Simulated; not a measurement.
# MgGeH (quartet): PBE, BLYP, r2SCAN, B97M-V, PBE0, B3LYP, wB97M-V, B2PLYP over vertical spin and charge gaps, def2-QZVPP

Aim: run MgGeH (quartet) with these functionals over vertical spin and charge gaps, and hold them against the top wave-function level at the same points.

Computed with an electronic-structure code, Gaussian basis. Level: def2-QZVPP, all electrons in the functionals, frozen cores in the correlation of double hybrids and RPA.

To be run: PBE, BLYP, r2SCAN, B97M-V, PBE0, B3LYP, wB97M-V, B2PLYP, at charge 0, quartet; charge 0, doublet; charge 0, sextet; charge 1, triplet; charge 1, quintet (not every functional at every point).

10 further runs of the same task are left out: 1 that didn't finish, 9 set aside as unsound or not needed.

### Step 1. The geometry

The geometry is a PBE0/def2-TZVP stationary point (not a proven minimum). No spin-orbit coupling is included. The filled d shell of Ge may be among the frozen orbitals whatever the setting's name suggests; the logs give the count.

3 atoms, charge 0, spin multiplicity 4.

Atoms are counted from 1 here; the program's logs count them from 0.

Bond lengths: Ge1–Mg2 2.553 Å, Mg2–H3 1.697 Å. Angles: Ge1–Mg2–H3 180.0°.

As a file:

```
Ge    0.0000    0.0000    2.2675
Mg    0.0000    0.0000   -0.2851
H     0.0000    0.0000   -1.9824
```

No dispersion term is added; B97M-V, wB97M-V hold VV10 nonlocal correlation. B3LYP takes the VWN-RPA correlation.

The geometry shown and the zero of energy belong to the point charge 0, quartet. The yardstick, RCCSD(T), and other wave-function levels (R restricted, U unrestricted, valence and pair active spaces) come from earlier runs.

### Step 2. PBE, charge 0, quartet

File in.yaml:

```yaml
crystal:
  periodic: [false, false, false]
  atoms:
    - {symbol: Ge, position_ang: [0.000000, 0.000000, 2.267506]}
    - {symbol: Mg, position_ang: [0.000000, 0.000000, -0.285112]}
    - {symbol: H, position_ang: [0.000000, 0.000000, -1.982394]}
basis:
  gaussian: {orbitals: "def2-QZVPP.json"}
magnetization: {spin_polarized: true, initial_magnetization: 3}
hamiltonian: {xc: {name: PBE}}
output: {orbitals: {seedname: orbitals}}
```

Launch:

```sh
$ dft run in.yaml --threads 1 --pin off --events-out ev --progress --plain --max-ram 2393MiB
```

The log of the run (excerpt; [...] marks lines left out):

```text
Functional definition: PBE
  name "PBE"
  cite "Perdew, Burke & Ernzerhof, Phys. Rev. Lett. 77, 3865 (1996) doi:10.1103/PhysRevLett.77.3865"
  parent pbe
[...]
939 factors; their error is unknown
[...]
mean field -61966.29963109 eV, -2277.2195091762 hartree, gradient 6.0e-6 eV, S^2 3.751583; 0 other end points of the search recorded, 0 dependent functions left out
reference -61966.29967951 eV, -2277.2195109556 hartree; 24, 21 occupied and 158, 161 virtual orbitals, 939 factors
Total energy: -61966.29967951 eV, -2277.2195109556 hartree
```

Wall time 4.2 s (1 thread of Arm Neoverse V2, shared host).

From the report: ⟨S²⟩ of the determinant 3.752 (pure quartet: 3.75).

### Step 3. PBE, charge 0, doublet

in.yaml, as its differences from that of step 2:

```diff
@@ -8,3 +8,3 @@
   gaussian: {orbitals: "def2-QZVPP.json"}
-magnetization: {spin_polarized: true, initial_magnetization: 3}
+magnetization: {spin_polarized: true, initial_magnetization: 1}
 hamiltonian: {xc: {name: PBE}}
```

Same command.

The log of the run (excerpt; [...] marks lines left out):

```text
Functional definition: PBE
  name "PBE"
  cite "Perdew, Burke & Ernzerhof, Phys. Rev. Lett. 77, 3865 (1996) doi:10.1103/PhysRevLett.77.3865"
  parent pbe
[...]
939 factors; their error is unknown
[...]
mean field -61966.23258617 eV, -2277.2170453206 hartree, gradient 1.3e-5 eV, S^2 1.291810; 15 other end points of the search recorded, 0 dependent functions left out
reference -61966.23263106 eV, -2277.2170469705 hartree; 23, 22 occupied and 159, 160 virtual orbitals, 939 factors
Total energy: -61966.23263106 eV, -2277.2170469705 hartree
```

It took 35 s on 1 thread of Arm Neoverse V2, shared host; peak memory 0.4 GiB.

From the report: ⟨S²⟩ of the determinant 1.292 (pure doublet: 0.75). The determinant is far from a pure spin state, so its energy mixes those of several spin states (harmless only where they are near-degenerate, as at dissociation).

From charge 0, quartet: +6.5 kJ/mol.

### Step 4. PBE, charge 1, triplet

in.yaml, as its differences from that of step 3:

```diff
@@ -8,3 +8,4 @@
   gaussian: {orbitals: "def2-QZVPP.json"}
-magnetization: {spin_polarized: true, initial_magnetization: 1}
+total_charge: 1
+magnetization: {spin_polarized: true, initial_magnetization: 2}
 hamiltonian: {xc: {name: PBE}}
```

Same command.

The log of the run (excerpt; [...] marks lines left out):

```text
Functional definition: PBE
  name "PBE"
  cite "Perdew, Burke & Ernzerhof, Phys. Rev. Lett. 77, 3865 (1996) doi:10.1103/PhysRevLett.77.3865"
  parent pbe
[...]
939 factors; their error is unknown
[...]
mean field -61958.76715862 eV, -2276.9426959184 hartree, gradient 2.0e-5 eV, S^2 2.006439; 8 other end points of the search recorded, 0 dependent functions left out
reference -61958.76720300 eV, -2276.9426975494 hartree; 23, 21 occupied and 159, 161 virtual orbitals, 939 factors
Total energy: -61958.76720300 eV, -2276.9426975494 hartree
```

Run time: 25 s. Hardware: 1 thread of Arm Neoverse V2, shared host; peak memory 0.41 GiB.

From the report: ⟨S²⟩ of the determinant 2.006 (pure triplet: 2.00).

From charge 0, quartet: +726.8 kJ/mol.

### Step 5. PBE, charge 1, quintet

in.yaml, as its differences from that of step 4:

```diff
@@ -9,3 +9,3 @@
 total_charge: 1
-magnetization: {spin_polarized: true, initial_magnetization: 2}
+magnetization: {spin_polarized: true, initial_magnetization: 4}
 hamiltonian: {xc: {name: PBE}}
```

Launched as before.

The log of the run (excerpt; [...] marks lines left out):

```text
Functional definition: PBE
  name "PBE"
  cite "Perdew, Burke & Ernzerhof, Phys. Rev. Lett. 77, 3865 (1996) doi:10.1103/PhysRevLett.77.3865"
  parent pbe
[...]
939 factors; their error is unknown
[...]
mean field -61955.87445131 eV, -2276.8363908856 hartree, gradient 1.7e-5 eV, S^2 6.001051; 0 other end points of the search recorded, 0 dependent functions left out
reference -61955.87449756 eV, -2276.8363925852 hartree; 24, 20 occupied and 158, 162 virtual orbitals, 939 factors
Total energy: -61955.87449756 eV, -2276.8363925852 hartree
```

Run time: 5.5 s. Hardware: 1 thread of Arm Neoverse V2, shared host.

From the report: ⟨S²⟩ of the determinant 6.001 (pure quintet: 6.00).

From charge 0, quartet: +1005.9 kJ/mol.

### Step 6. BLYP, charge 0, quartet

in.yaml, as its differences from that of step 5:

```diff
@@ -8,5 +8,3 @@
   gaussian: {orbitals: "def2-QZVPP.json"}
-total_charge: 1
-magnetization: {spin_polarized: true, initial_magnetization: 4}
-hamiltonian: {xc: {name: PBE}}
-output: {orbitals: {seedname: orbitals}}
+magnetization: {spin_polarized: true, initial_magnetization: 3}
+hamiltonian: {xc: {name: BLYP}}
```

Launched as before.

The log of the run (excerpt; [...] marks lines left out):

```text
Functional definition: BLYP
  name "BLYP"
  cite "Becke, Phys. Rev. A 38, 3098 (1988) doi:10.1103/PhysRevA.38.3098"
  cite "Lee, Yang & Parr, Phys. Rev. B 37, 785 (1988) doi:10.1103/PhysRevB.37.785"
[...]
939 factors; their error is unknown
[...]
mean field -61980.03284858 eV, -2277.7241956101 hartree, gradient 9.6e-6 eV, S^2 3.751832; 0 other end points of the search recorded, 0 dependent functions left out
reference -61980.03313911 eV, -2277.7242062869 hartree; 24, 21 occupied and 158, 161 virtual orbitals, 939 factors
Total energy: -61980.03313911 eV, -2277.7242062869 hartree
```

Wall time 5 s (1 thread of Arm Neoverse V2, shared host).

From the report: ⟨S²⟩ of the determinant 3.752 (pure quartet: 3.75).

### Step 7. BLYP, charge 0, doublet

in.yaml, as its differences from that of step 6:

```diff
@@ -8,3 +8,3 @@
   gaussian: {orbitals: "def2-QZVPP.json"}
-magnetization: {spin_polarized: true, initial_magnetization: 3}
+magnetization: {spin_polarized: true, initial_magnetization: 1}
 hamiltonian: {xc: {name: BLYP}}
```

The command is unchanged.

The log of the run (excerpt; [...] marks lines left out):

```text
Functional definition: BLYP
  name "BLYP"
  cite "Becke, Phys. Rev. A 38, 3098 (1988) doi:10.1103/PhysRevA.38.3098"
  cite "Lee, Yang & Parr, Phys. Rev. B 37, 785 (1988) doi:10.1103/PhysRevB.37.785"
[...]
939 factors; their error is unknown
[...]
mean field -61980.14777042 eV, -2277.7284189099 hartree, gradient 4.1e-5 eV, S^2 1.180209; 17 other end points of the search recorded, 0 dependent functions left out
reference -61980.14805928 eV, -2277.7284295252 hartree; 23, 22 occupied and 159, 160 virtual orbitals, 939 factors
Total energy: -61980.14805928 eV, -2277.7284295252 hartree
```

It took 39 s on 1 thread of Arm Neoverse V2, shared host; peak memory 0.4 GiB.

From the report: ⟨S²⟩ of the determinant 1.180 (pure doublet: 0.75).

From charge 0, quartet: -11.1 kJ/mol.

### Step 8. BLYP, charge 1, triplet

in.yaml, as its differences from that of step 7:

```diff
@@ -8,3 +8,4 @@
   gaussian: {orbitals: "def2-QZVPP.json"}
-magnetization: {spin_polarized: true, initial_magnetization: 1}
+total_charge: 1
+magnetization: {spin_polarized: true, initial_magnetization: 2}
 hamiltonian: {xc: {name: BLYP}}
```

Same command.

The log of the run (excerpt; [...] marks lines left out):

```text
Functional definition: BLYP
  name "BLYP"
  cite "Becke, Phys. Rev. A 38, 3098 (1988) doi:10.1103/PhysRevA.38.3098"
  cite "Lee, Yang & Parr, Phys. Rev. B 37, 785 (1988) doi:10.1103/PhysRevB.37.785"
[...]
939 factors; their error is unknown
[...]
mean field -61972.79365015 eV, -2277.4581599749 hartree, gradient 1.4e-5 eV, S^2 2.007264; 5 other end points of the search recorded, 0 dependent functions left out
reference -61972.79395103 eV, -2277.4581710318 hartree; 23, 21 occupied and 159, 161 virtual orbitals, 939 factors
Total energy: -61972.79395103 eV, -2277.4581710318 hartree
```

Wall time 23 s (1 thread of Arm Neoverse V2, shared host); peak memory 0.4 GiB.

From the report: ⟨S²⟩ of the determinant 2.007 (pure triplet: 2.00).

From charge 0, quartet: +698.5 kJ/mol.

### Step 9. BLYP, charge 1, quintet

in.yaml, as its differences from that of step 8:

```diff
@@ -9,3 +9,3 @@
 total_charge: 1
-magnetization: {spin_polarized: true, initial_magnetization: 2}
+magnetization: {spin_polarized: true, initial_magnetization: 4}
 hamiltonian: {xc: {name: BLYP}}
```

The command is unchanged.

The log of the run (excerpt; [...] marks lines left out):

```text
Functional definition: BLYP
  name "BLYP"
  cite "Becke, Phys. Rev. A 38, 3098 (1988) doi:10.1103/PhysRevA.38.3098"
  cite "Lee, Yang & Parr, Phys. Rev. B 37, 785 (1988) doi:10.1103/PhysRevB.37.785"
[...]
939 factors; their error is unknown
[...]
mean field -61969.53912839 eV, -2277.3385585061 hartree, gradient 3.1e-5 eV, S^2 6.000852; 0 other end points of the search recorded, 0 dependent functions left out
reference -61969.53941102 eV, -2277.3385688926 hartree; 24, 20 occupied and 158, 162 virtual orbitals, 939 factors
Total energy: -61969.53941102 eV, -2277.3385688926 hartree
```

Run time: 6 s. Hardware: 1 thread of Arm Neoverse V2, shared host.

From the report: ⟨S²⟩ of the determinant 6.001 (pure quintet: 6.00).

From charge 0, quartet: +1012.5 kJ/mol.

### Step 10. r2SCAN, charge 0, quartet

in.yaml, as its differences from that of step 9:

```diff
@@ -8,4 +8,3 @@
   gaussian: {orbitals: "def2-QZVPP.json"}
-total_charge: 1
-magnetization: {spin_polarized: true, initial_magnetization: 4}
-hamiltonian: {xc: {name: BLYP}}
+magnetization: {spin_polarized: true, initial_magnetization: 3}
+hamiltonian: {xc: {name: r2SCAN}}
```

The command is unchanged.

The log of the run (excerpt; [...] marks lines left out):

```text
Functional definition: r2SCAN
  name "r2SCAN"
  cite "Furness, Kaplan, Ning, Perdew & Sun, J. Phys. Chem. Lett. 11, 8208 (2020) doi:10.1021/acs.jpclett.0c02405"
  cite "Furness, Kaplan, Ning, Perdew & Sun, J. Phys. Chem. Lett. 11, 9248 (2020) doi:10.1021/acs.jpclett.0c03077"
  parent r2scan
[...]
939 factors; their error is unknown
[...]
mean field -61977.24816580 eV, -2277.6218604056 hartree, gradient 5.6e-5 eV, S^2 3.753511; 0 other end points of the search recorded, 0 dependent functions left out
reference -61977.24818677 eV, -2277.6218611760 hartree; 24, 21 occupied and 158, 161 virtual orbitals, 939 factors
Total energy: -61977.24818677 eV, -2277.6218611760 hartree
```

Run time: 11 s. Hardware: 1 thread of Arm Neoverse V2, shared host; peak memory 0.26 GiB.

From the report: ⟨S²⟩ of the determinant 3.754 (pure quartet: 3.75).

### Step 11. r2SCAN, charge 0, doublet

in.yaml, as its differences from that of step 10:

```diff
@@ -8,3 +8,3 @@
   gaussian: {orbitals: "def2-QZVPP.json"}
-magnetization: {spin_polarized: true, initial_magnetization: 3}
+magnetization: {spin_polarized: true, initial_magnetization: 1}
 hamiltonian: {xc: {name: r2SCAN}}
```

Launched as before.

The log of the run (excerpt; [...] marks lines left out):

```text
Functional definition: r2SCAN
  name "r2SCAN"
  cite "Furness, Kaplan, Ning, Perdew & Sun, J. Phys. Chem. Lett. 11, 8208 (2020) doi:10.1021/acs.jpclett.0c02405"
  cite "Furness, Kaplan, Ning, Perdew & Sun, J. Phys. Chem. Lett. 11, 9248 (2020) doi:10.1021/acs.jpclett.0c03077"
  parent r2scan
[...]
939 factors; their error is unknown
[...]
mean field -61977.14870157 eV, -2277.6182051625 hartree, gradient 2.7e-5 eV, S^2 1.496746; 15 other end points of the search recorded, 0 dependent functions left out
reference -61977.14872210 eV, -2277.6182059168 hartree; 23, 22 occupied and 159, 160 virtual orbitals, 939 factors
Total energy: -61977.14872210 eV, -2277.6182059168 hartree
```

It took 78 s on 1 thread of Arm Neoverse V2, shared host; peak memory 0.44 GiB.

From the report: ⟨S²⟩ of the determinant 1.497 (pure doublet: 0.75). The determinant is far from a pure spin state, so its energy mixes those of several spin states (harmless only where they are near-degenerate, as at dissociation).

From charge 0, quartet: +9.6 kJ/mol.

### Step 12. r2SCAN, charge 1, triplet

in.yaml, as its differences from that of step 11:

```diff
@@ -8,3 +8,4 @@
   gaussian: {orbitals: "def2-QZVPP.json"}
-magnetization: {spin_polarized: true, initial_magnetization: 1}
+total_charge: 1
+magnetization: {spin_polarized: true, initial_magnetization: 2}
 hamiltonian: {xc: {name: r2SCAN}}
```

The command is unchanged.

The log of the run (excerpt; [...] marks lines left out):

```text
Functional definition: r2SCAN
  name "r2SCAN"
  cite "Furness, Kaplan, Ning, Perdew & Sun, J. Phys. Chem. Lett. 11, 8208 (2020) doi:10.1021/acs.jpclett.0c02405"
  cite "Furness, Kaplan, Ning, Perdew & Sun, J. Phys. Chem. Lett. 11, 9248 (2020) doi:10.1021/acs.jpclett.0c03077"
  parent r2scan
[...]
939 factors; their error is unknown
[...]
mean field -61969.50486278 eV, -2277.3372992681 hartree, gradient 4.7e-5 eV, S^2 2.014357; 6 other end points of the search recorded, 0 dependent functions left out
reference -61969.50488028 eV, -2277.3372999112 hartree; 23, 21 occupied and 159, 161 virtual orbitals, 939 factors
Total energy: -61969.50488028 eV, -2277.3372999112 hartree
```

It took 42 s on 1 thread of Arm Neoverse V2, shared host; peak memory 0.45 GiB.

From the report: ⟨S²⟩ of the determinant 2.014 (pure triplet: 2.00).

From charge 0, quartet: +747.1 kJ/mol.

### Step 13. r2SCAN, charge 1, quintet

in.yaml, as its differences from that of step 12:

```diff
@@ -9,3 +9,3 @@
 total_charge: 1
-magnetization: {spin_polarized: true, initial_magnetization: 2}
+magnetization: {spin_polarized: true, initial_magnetization: 4}
 hamiltonian: {xc: {name: r2SCAN}}
```

The command is unchanged.

The log of the run (excerpt; [...] marks lines left out):

```text
Functional definition: r2SCAN
  name "r2SCAN"
  cite "Furness, Kaplan, Ning, Perdew & Sun, J. Phys. Chem. Lett. 11, 8208 (2020) doi:10.1021/acs.jpclett.0c02405"
  cite "Furness, Kaplan, Ning, Perdew & Sun, J. Phys. Chem. Lett. 11, 9248 (2020) doi:10.1021/acs.jpclett.0c03077"
  parent r2scan
[...]
939 factors; their error is unknown
[...]
mean field -61966.85905362 eV, -2277.2400675748 hartree, gradient 7.1e-5 eV, S^2 6.003371; 0 other end points of the search recorded, 0 dependent functions left out
reference -61966.85907006 eV, -2277.2400681792 hartree; 24, 20 occupied and 158, 162 virtual orbitals, 939 factors
Total energy: -61966.85907006 eV, -2277.2400681792 hartree
```

Wall time 13 s (1 thread of Arm Neoverse V2, shared host); peak memory 0.26 GiB.

From the report: ⟨S²⟩ of the determinant 6.003 (pure quintet: 6.00).

From charge 0, quartet: +1002.4 kJ/mol.

(Part 1 of 3 ends here.)
